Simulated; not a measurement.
# ScAl: a two-dimensional strain map, part 2 of 4

The task, for ScAl: map the energy over biaxial and axial strain.

DFT PBE, scalar-relativistic, plane waves, PAW. The steps go on from the part before.

**14. Variant: ecutwfc 300 eV, n_extra_bands 16**

Contents of input.yaml:

```yaml
crystal:
  lattice:
    - [3.37034897, 0.0, 0.0]
    - [0.0, 3.37034897, 0.0]
    - [0.0, 0.0, 3.4714594391]
  atoms:
    - { symbol: Sc, position: [0.5, 0.5, 0.5] }
    - { symbol: Al, position: [0.0, 0.0, 0.0] }
basis:
  ecutwfc: "300 eV"
kpoints:
  mp_grid: { grid: [14, 14, 14] }
hamiltonian:
  xc: pbe
scf:
  occupations: { method: gaussian, width: 0.15 }
  n_extra_bands: 16
output:
  forces: true
  eigenvalues: true
  stress: true
```

Run with:

```console
dft run input.yaml --threads 1 --pin off --max-ram 2560MiB --backend cpu --events-out ev --progress --plain --runs-dir out
```

What it wrote:

```text
Warning: basis.ecutwfc = 300 eV is below the records' recommended 420 eV, and the density's cutoff is lower with it unless basis.ecutrho_ratio is high enough to keep the records' density cutoff: compare with a run at a higher cutoff
Warning: RAYON_NUM_THREADS=1 ignored (pool sized by the plan → 1); use --threads N
scf.n_extra_bands = 16 over 7 filled bands (N_el = 14.0): the run solves 23 bands
Engine: dft, x86_64-unknown-linux-gnu
Pseudopotentials: kind: paw
Pseudopotential: Sc, paw, valence charge 11, recommended cutoff 420 eV (normal), Sc.paw
Pseudopotential: Al, paw, valence charge 3, recommended cutoff 420 eV (normal), Al.paw
Functional definition: PBE
  parameter kappa = 0.804
  parameter beta = 0.06672455060314922
  exchange = pbe_x(kappa = kappa, mu = beta*pi^2/3)
  correlation = pbe_c(beta = beta)
Crystal: 2 atoms, lattice volume = 39.433 Å³
Basis set: ecut = 300 eV, 461 PW (Γ), exchange–correlation on 40×40×40 points (8 copies of the dense FFT grid, shifted against one another)
Bands: 23, of which v1, the nominal top of the filled ones, is band 7 counted from 1 (6 counted from 0)
Symmetry: 16 space group operations
Space group: P4/mmm (ITA 123), of the structure as read, at distance tolerance 3.4e-5 Å
k-points: 288 of 2744
Non-local potential: Sc, projectors of the file, l = 0: 3, l = 1: 2, l = 2: 3, l = 3: 1
Non-local potential: Al, projectors of the file, l = 0: 2, l = 1: 2, l = 2: 1
PAW form: soft (Blöchl's): semilocal exchange-correlation on the pseudo side does not see the compensation charge
PAW one-centre angular grid: Sc, 590 points (default); XC on 64 Gauss nodes
PAW one-centre angular grid: Al, 110 points (default); XC on 64 Gauss nodes
Initial density: superposition of atomic densities (neutral atoms: chi_scale 0, normalization atom), corrected by the library's trained network
Initial wavefunctions: pseudopotential atomic-orbital guess
Functional: x = pbe(κ = 0.804, μ = 0.2195149727645171), c = pbe(β = 0.06672455060314922)
SCF iter   1: F=—  HF=-2674.155852 eV  |F-HF|=—  |Δ(HF+E_count)|=         —  Δρ=2.35e-3  dr2=3.50e-3  ethr=1.77e-3  ⟨swp⟩=5.0  Hψ=28103  notcnv=0  defer=673
preconditioner: auto → none  [metal: Δε(μ)=0.022 eV  Ē_g=12.869 eV  σ=0.150 eV  W_gap=0.08  n_scr=6 (ndim 8)  ℏωp=14.5 eV  f_vac=0.000  D(μ)=0.85/eV (n_scr^D=6)  sad-step TF]
SCF iter   2: F=—  HF=-2674.155380 eV  |F-HF|=—  |Δ(HF+E_count)|=   4.72e-4  Δρ=1.76e-3  dr2=2.51e-3  ethr=2.50e-5  ⟨swp⟩=1.0  Hψ=8928  notcnv=0  defer=673
SCF iter   3: F=—  HF=-2674.154737 eV  |F-HF|=—  |Δ(HF+E_count)|=   6.43e-4  Δρ=3.41e-4  dr2=8.05e-5  ethr=1.79e-5  ⟨swp⟩=1.3  Hψ=4493  notcnv=0  defer=673
SCF iter   4: F=—  HF=-2674.155039 eV  |F-HF|=—  |Δ(HF+E_count)|=   3.01e-4  Δρ=9.98e-5  dr2=2.91e-6  ethr=5.75e-7  ⟨swp⟩=1.7  Hψ=4685  notcnv=0  defer=673
SCF iter   5: F=—  HF=-2674.155040 eV  |F-HF|=—  |Δ(HF+E_count)|=   8.49e-7  Δρ=1.89e-5  dr2=2.49e-7  ethr=2.08e-8  ⟨swp⟩=2.3  Hψ=5431  notcnv=0  defer=673
SCF iter   6: F=-2674.155040 eV  HF=-2674.155040 eV  |F-HF|=8.03e-10  |Δ(HF+E_count)|=   7.54e-8  Δρ=2.66e-6  dr2=1.43e-9  ethr=7.14e-10  ⟨swp⟩=7.0  Hψ=25770  notcnv=0
SCF 1 converged in 6 iterations: F = -2674.155040 eV  dr2 = 1.43e-9
SCF converged after 6 iterations
Free energy (F): -2674.155040 eV
Harris-Foulkes:  -2674.155040 eV  (|F-HF|=8.03e-10)
Internal energy: -2674.145516 eV  (E = F + TS)
E sigma→0 (E₀):  -2674.150278 eV
Entropy (-TS):   -0.009523 eV (-4.762 meV/atom)
Fermi energy:    9.311868 eV
--- Per-component energies (eV) ---
  E_band       = -156.346080
  E_kinetic    = 283.881395
  E_local      = -929.084935  (includes V_loc(G=0)·N_el)
  E_nonlocal   = 93.505705
  E_hartree    = 336.934501
  E_xc         = -144.191015
  E_vxc        = -158.294330  (∫ρ·V_xc dr)
  E_paw        = -1423.136632  (= ΣΔE_a)
  E_vpaw       = -120.222381  (= ΣTr[D̂ρ^β])
  E_aug_tail   = 0.000031  (compensation charges beyond the density's cutoff)
  E_ewald      = -892.054566
  E_smearing   = -0.009523  (= −TS)
  E_closure    = -0.000000  (closes the sum)
  Σ components = -2674.155040   (vs F -2674.155040, Δ=0.00e0)
--- Forces (eV/Å), atoms counted from 1 ---
  atom   1  Sc     0.00000000     0.00000000     0.00000000
  atom   2  Al     0.00000000    -0.00000000     0.00000000
  max |Σ_I F_I| component: 5.05e-29 eV/Å
--- Stress (GPa, compression-positive) ---
       -1.343869       0.000000       0.000000
        0.000000      -1.343869       0.000000
        0.000000       0.000000      -1.822533
  P = ⅓ Tr σ = -1.5034 GPa (-15.034 kbar)
--- Band table (eV; the first three rows and the last of 288) ---
  k-point 0: bands = ["-40.2575", "-18.8522", "-18.8213", "-18.8213", "0.9435", "8.6393", "8.7123", "11.8726", "11.8726", "12.0119", "12.4666", "13.1365", "13.1365", "17.6422", "17.6488", "18.6966", "25.1313", "25.1748", "25.1748", "25.5211", "25.5763", "25.5763", "27.7875"]
  k-point 1: bands = ["-40.2570", "-18.8593", "-18.8208", "-18.8208", "1.0115", "8.5454", "8.7454", "11.6707", "11.6707", "12.0204", "12.3028", "13.3891", "13.3891", "17.5243", "17.9160", "18.8583", "24.2331", "24.2331", "24.9858", "25.4591", "26.2622", "26.2622", "27.0749"]
  k-point 2: bands = ["-40.2556", "-18.8779", "-18.8191", "-18.8191", "1.2138", "8.2239", "8.8411", "11.2916", "11.2916", "12.0318", "12.0453", "13.9264", "13.9264", "17.1813", "18.2585", "19.6310", "23.0425", "23.0425", "24.6930", "25.2892", "25.8873", "26.8824", "26.8824"]
  k-point 287: bands = ["-40.2200", "-18.9515", "-18.9515", "-18.9397", "6.8317", "6.8317", "6.8468", "8.6844", "12.0483", "12.1432", "12.1432", "12.8380", "12.9760", "15.7023", "15.7023", "15.9257", "18.4409", "28.4678", "29.1034", "30.8802", "30.8802", "31.5936", "32.5445"]
```

Wall time 5.1 s (1 thread of Intel Xeon at 2.70GHz, shared host); peak memory 0.42 GiB.

```
    run     ending   energy change  pressure (GPa)  gap (eV)  force (eV/Å)  cycles   time
step 13  converged               0            -1.6      0.00          0.00       6  5.3 s
variant  converged  +27.1 meV/atom            -1.5      0.00          0.00       6  5.1 s
```

Changing the cutoff and band count moves the energy by +27.1 meV/atom. The lower cutoff gives the higher energy: the smaller basis describes the state less well. The log warns that the cutoff is under what these potentials recommend, so the shift is basis error. These settings are too coarse to quote as the system's properties.

**15. Point p = 0.030, q = -0.030**

Contents of input.yaml:

```yaml
crystal:
  lattice:
    - [3.4714594391, 0.0, 0.0]
    - [0.0, 3.4714594391, 0.0]
    - [0.0, 0.0, 3.2692385009]
  atoms:
    - { symbol: Sc, position: [0.5, 0.5, 0.5] }
    - { symbol: Al, position: [0.0, 0.0, 0.0] }
basis:
  ecutwfc: 420
kpoints:
  mp_grid: { grid: [14, 14, 14] }
hamiltonian:
  xc: pbe
scf:
  occupations: { method: gaussian, width: 0.15 }
output:
  forces: true
  stress: true
  eigenvalues: true
  write_density: true
  write_potential: true
  elf: true
  volumetric_format: npy
```

Run with:

```console
dft run input.yaml --threads 1 --pin off --max-ram 2560MiB --backend cpu --events-out ev --progress --plain --runs-dir out
```

What it wrote (excerpt; [...] marks lines left out):

```text
Warning: RAYON_NUM_THREADS=1 ignored (pool sized by the plan → 1); use --threads N
[...]
[... 4 set-up lines as earlier in the session ...]
[...]
Crystal: 2 atoms, lattice volume = 39.398 Å³
[...]
  atom   1  Sc     0.00000000     0.00000000     0.00000000
  atom   2  Al    -0.00000000     0.00000000     0.00000000
[...]
--- Stress (GPa, compression-positive) ---
       -1.987209       0.000000       0.000000
        0.000000      -1.987209       0.000000
        0.000000       0.000000      -0.301422
  P = ⅓ Tr σ = -1.4253 GPa (-14.253 kbar)
--- Band table (eV; the first three rows and the last of 288) ---
  k-point 0: bands = ["-40.2350", "-18.8358", "-18.8358", "-18.7697", "0.9503", "8.6147", "8.7354", "11.7293", "12.0403", "12.0403", "12.4542"]
[...]
```

Wall time 6.9 s (1 thread of Intel Xeon at 2.70GHz, shared host); peak memory 0.43 GiB.

Density in a lattice plane of the grid's cell (edges 3.47 and 3.27 Å, at 0.000 of the third edge), which holds Al.

Ten even steps from ' ' (0.06 e/Å³) to '@' (0.21 e/Å³):
```
    ..::==##@@@@@@%%##******##%%@@@@@@##==::..  
....::==**%%@@@@%%##**********##%%@@@@%%**==::..
--==++**%%@@@@%%##****++++++****##%%@@@@%%**++==
####%%@@@@@@%%##****++++==++++****##%%@@@@@@%%##
@@@@@@@@@@%%##**++++==========++++**##%%@@@@@@@@
@@@@@@@@%%##**++++====------====++++**##%%@@@@@@
%%%%%%####**++++====----------====++++**####%%%%
%%######**++++====--------------====++++**######
######****++++====--------------====++++****####
%%######**++++====--------------====++++**######
%%%%%%####**++++====----------====++++**####%%%%
@@@@@@@@%%##**++++====------====++++**##%%@@@@@@
@@@@@@@@@@%%##**++++==========++++**##%%@@@@@@@@
####%%@@@@@@%%##****++++==++++****##%%@@@@@@%%##
--==++**%%@@@@%%##****++++++****##%%@@@@%%**++==
....::==**%%@@@@%%##**********##%%@@@@%%**==::..
    ..::==##@@@@@@%%##******##%%@@@@@@##==::..  
      ..==##@@@@@@%%##******##%%@@@@@@##==..    
```
Columns run along the first of these edges and rows up along the second, over one cell in 24 and 18 even steps from the bottom left corner. Atoms in the plane (fractional): Al at (0.00, 0.00).

ELF in the same plane.

Values, 12 rows by 12 columns:
```
0.21 0.08 0.22 0.64 0.74 0.72 0.70 0.72 0.74 0.64 0.22 0.08
0.12 0.20 0.46 0.66 0.69 0.65 0.63 0.65 0.69 0.66 0.46 0.20
0.56 0.60 0.66 0.66 0.61 0.55 0.52 0.55 0.61 0.66 0.66 0.60
0.75 0.74 0.69 0.61 0.52 0.43 0.39 0.43 0.52 0.61 0.69 0.74
0.76 0.73 0.67 0.56 0.44 0.34 0.30 0.34 0.44 0.56 0.67 0.73
0.74 0.72 0.65 0.54 0.41 0.31 0.28 0.31 0.41 0.54 0.65 0.72
0.76 0.73 0.67 0.56 0.44 0.34 0.30 0.34 0.44 0.56 0.67 0.73
0.75 0.74 0.69 0.61 0.52 0.43 0.39 0.43 0.52 0.61 0.69 0.74
0.56 0.60 0.66 0.66 0.61 0.55 0.52 0.55 0.61 0.66 0.66 0.60
0.12 0.20 0.46 0.66 0.69 0.65 0.63 0.65 0.69 0.66 0.46 0.20
0.21 0.08 0.22 0.64 0.74 0.72 0.70 0.72 0.74 0.64 0.22 0.08
0.46 0.19 0.14 0.62 0.76 0.74 0.73 0.74 0.76 0.62 0.14 0.19
```
Columns run along the first of these edges and rows up along the second, over one cell in 12 and 12 even steps from the bottom left corner. Atoms in the plane (fractional): Al at (0.00, 0.00).

Both are smooth fields of the valence electrons: close to the nuclei they are not physical.

The highest ELF values outside the cores: 0.77 on the Al–Al line, 1.2 Å from Al.

**16. p = 0.030, q = 0.000**

Changes to input.yaml since step 15:

```diff
@@ -4,3 +4,3 @@
     - [0.0, 3.4714594391, 0.0]
-    - [0.0, 0.0, 3.2692385009]
+    - [0.0, 0.0, 3.37034897]
   atoms:
@@ -20,5 +20 @@
   eigenvalues: true
-  write_density: true
-  write_potential: true
-  elf: true
-  volumetric_format: npy
```

Run with:

```console
dft run input.yaml --threads 1 --pin off --max-ram 2560MiB --backend cpu --events-out ev --progress --plain --runs-dir out
```

What it wrote (excerpt; [...] marks lines left out):

```text
[...]
SCF converged after 6 iterations
Free energy (F): -2674.190101 eV
[...]
E sigma→0 (E₀):  -2674.185058 eV
Entropy (-TS):   -0.010084 eV (-5.042 meV/atom)
Fermi energy:    8.979486 eV
[...]
--- Forces (eV/Å), atoms counted from 1 ---
  atom   1  Sc     0.00000000    -0.00000000     0.00000000
  atom   2  Al    -0.00000000    -0.00000000     0.00000000
[...]
--- Stress (GPa, compression-positive) ---
       -3.684273       0.000000       0.000000
        0.000000      -3.684273       0.000000
        0.000000       0.000000      -3.058931
  P = ⅓ Tr σ = -3.4758 GPa (-34.758 kbar)
--- Band table (eV; the first three rows and the last of 288) ---
  k-point 0: bands = ["-40.6604", "-19.2507", "-19.2507", "-19.2203", "0.7362", "8.3616", "8.4220", "11.4064", "11.5493", "11.5493", "12.2330"]
[...]
```

Wall time 6.2 s (1 thread of Intel Xeon at 2.70GHz, shared host); peak memory 0.42 GiB.

**17. Point p = 0.030, q = 0.030**

Changes to input.yaml since step 16:

```diff
@@ -4,3 +4,3 @@
     - [0.0, 3.4714594391, 0.0]
-    - [0.0, 0.0, 3.37034897]
+    - [0.0, 0.0, 3.4714594391]
   atoms:
@@ -20 +20,5 @@
   eigenvalues: true
+  write_density: true
+  write_potential: true
+  elf: true
+  volumetric_format: npy
```

Run with:

```console
dft run input.yaml --threads 1 --pin off --max-ram 2560MiB --backend cpu --events-out ev --progress --plain --runs-dir out
```

What it wrote (excerpt; [...] marks lines left out):

```text
[...]
SCF converged after 6 iterations
Free energy (F): -2674.158327 eV
[...]
E sigma→0 (E₀):  -2674.152988 eV
Entropy (-TS):   -0.010678 eV (-5.339 meV/atom)
Fermi energy:    8.665538 eV
[...]
--- Forces (eV/Å), atoms counted from 1 ---
  atom   1  Sc     0.00000000    -0.00000000    -0.00000000
  atom   2  Al    -0.00000000     0.00000000     0.00000000
[...]
--- Stress (GPa, compression-positive) ---
       -5.202163       0.000000       0.000000
        0.000000      -5.202163       0.000000
        0.000000       0.000000      -5.202163
  P = ⅓ Tr σ = -5.2022 GPa (-52.022 kbar)
--- Band table (eV; the first three rows and the last of 120) ---
  k-point 0: bands = ["-41.0652", "-19.6449", "-19.6449", "-19.6449", "0.5344", "8.1172", "8.1172", "11.0940", "11.0940", "11.0940", "12.0244"]
[...]
```

Wall time 3.6 s (1 thread of Intel Xeon at 2.70GHz, shared host); peak memory 0.37 GiB.

Density in a lattice plane of the grid's cell (edges 3.47 and 3.47 Å, at 0.000 of the third edge), which holds Al.

Ten even steps from ' ' (0.06 e/Å³) to '@' (0.20 e/Å³):
```
    ..::++##@@@@@@####******####@@@@@@##++::..  
....::==**%%@@@@%%##****++****##%%@@@@%%**==::..
----++**%%@@@@@@##****++++++****##@@@@@@%%**++--
**####%%@@@@@@%%##**++++==++++**##%%@@@@@@%%####
@@@@@@@@@@%%%%##**++==========++**##%%%%@@@@@@@@
@@@@@@@@%%##****++======--======++****##%%@@@@@@
%%%%%%####**++++====----------====++++**####%%%%
######****++++====--------------====++++****####
******++++++====------------------====++++++****
****++++++====----------::----------====++++++**
******++++++====------------------====++++++****
######****++++====--------------====++++****####
%%%%%%####**++++====----------====++++**####%%%%
@@@@@@@@%%##****++======--======++****##%%@@@@@@
@@@@@@@@@@%%%%##**++==========++**##%%%%@@@@@@@@
**####%%@@@@@@%%##**++++==++++**##%%@@@@@@%%####
----++**%%@@@@@@##****++++++****##@@@@@@%%**++--
....::==**%%@@@@%%##****++****##%%@@@@%%**==::..
    ..::++##@@@@@@####******####@@@@@@##++::..  
      ::==##@@@@@@%%##******##%%@@@@@@##==::    
```
Columns run along the first of these edges and rows up along the second, over one cell in 24 and 20 even steps from the bottom left corner. Atoms in the plane (fractional): Al at (0.00, 0.00).

ELF in the same plane.

Values, 12 rows by 12 columns:
```
0.20 0.08 0.24 0.64 0.74 0.70 0.68 0.70 0.74 0.64 0.24 0.08
0.15 0.24 0.51 0.68 0.69 0.64 0.61 0.64 0.69 0.68 0.51 0.24
0.62 0.64 0.68 0.66 0.61 0.54 0.51 0.54 0.61 0.66 0.68 0.64
0.75 0.74 0.69 0.61 0.51 0.43 0.40 0.43 0.51 0.61 0.69 0.74
0.72 0.70 0.64 0.54 0.43 0.35 0.32 0.35 0.43 0.54 0.64 0.70
0.70 0.68 0.61 0.51 0.40 0.32 0.29 0.32 0.40 0.51 0.61 0.68
0.72 0.70 0.64 0.54 0.43 0.35 0.32 0.35 0.43 0.54 0.64 0.70
0.75 0.74 0.69 0.61 0.51 0.43 0.40 0.43 0.51 0.61 0.69 0.74
0.62 0.64 0.68 0.66 0.61 0.54 0.51 0.54 0.61 0.66 0.68 0.64
0.15 0.24 0.51 0.68 0.69 0.64 0.61 0.64 0.69 0.68 0.51 0.24
0.20 0.08 0.24 0.64 0.74 0.70 0.68 0.70 0.74 0.64 0.24 0.08
0.50 0.20 0.15 0.62 0.75 0.72 0.70 0.72 0.75 0.62 0.15 0.20
```
Columns run along the first of these edges and rows up along the second, over one cell in 12 and 12 even steps from the bottom left corner. Atoms in the plane (fractional): Al at (0.00, 0.00).

Both are smooth fields of the valence electrons: close to the nuclei they are not physical.


**18. p = -0.030, q = -0.015**

Contents of input.yaml:

```yaml
crystal:
  lattice:
    - [3.2692385009, 0.0, 0.0]
    - [0.0, 3.2692385009, 0.0]
    - [0.0, 0.0, 3.3197937355]
  atoms:
    - { symbol: Sc, position: [0.5, 0.5, 0.5] }
    - { symbol: Al, position: [0.0, 0.0, 0.0] }
basis:
  ecutwfc: 420
kpoints:
  mp_grid: { grid: [14, 14, 14] }
hamiltonian:
  xc: pbe
scf:
  occupations: { method: gaussian, width: 0.15 }
output:
  forces: true
  stress: true
  eigenvalues: true
```

Run with:

```console
dft run input.yaml --threads 1 --pin off --max-ram 2560MiB --backend cpu --events-out ev --progress --plain --runs-dir out
```

What it wrote (excerpt; [...] marks lines left out):

```text
Warning: RAYON_NUM_THREADS=1 ignored (pool sized by the plan → 1); use --threads N
[...]
[... 4 set-up lines as earlier in the session ...]
[...]
Crystal: 2 atoms, lattice volume = 35.482 Å³
[...]
  atom   1  Sc     0.00000000     0.00000000     0.00000000
  atom   2  Al    -0.00000000    -0.00000000     0.00000000
[...]
--- Stress (GPa, compression-positive) ---
        7.698096       0.000000       0.000000
        0.000000       7.698096       0.000000
        0.000000       0.000000       7.281652
  P = ⅓ Tr σ = 7.5593 GPa (75.593 kbar)
--- Band table (eV; the first three rows and the last of 288) ---
  k-point 0: bands = ["-38.7112", "-17.3057", "-17.2847", "-17.2847", "1.7672", "9.7012", "9.7466", "13.4348", "13.4348", "13.5206", "14.3309"]
[...]
```

Run time: 5 s. Hardware: 1 thread of Intel Xeon at 2.70GHz, shared host; peak memory 0.41 GiB.

(Continued in part 3 of 4.)
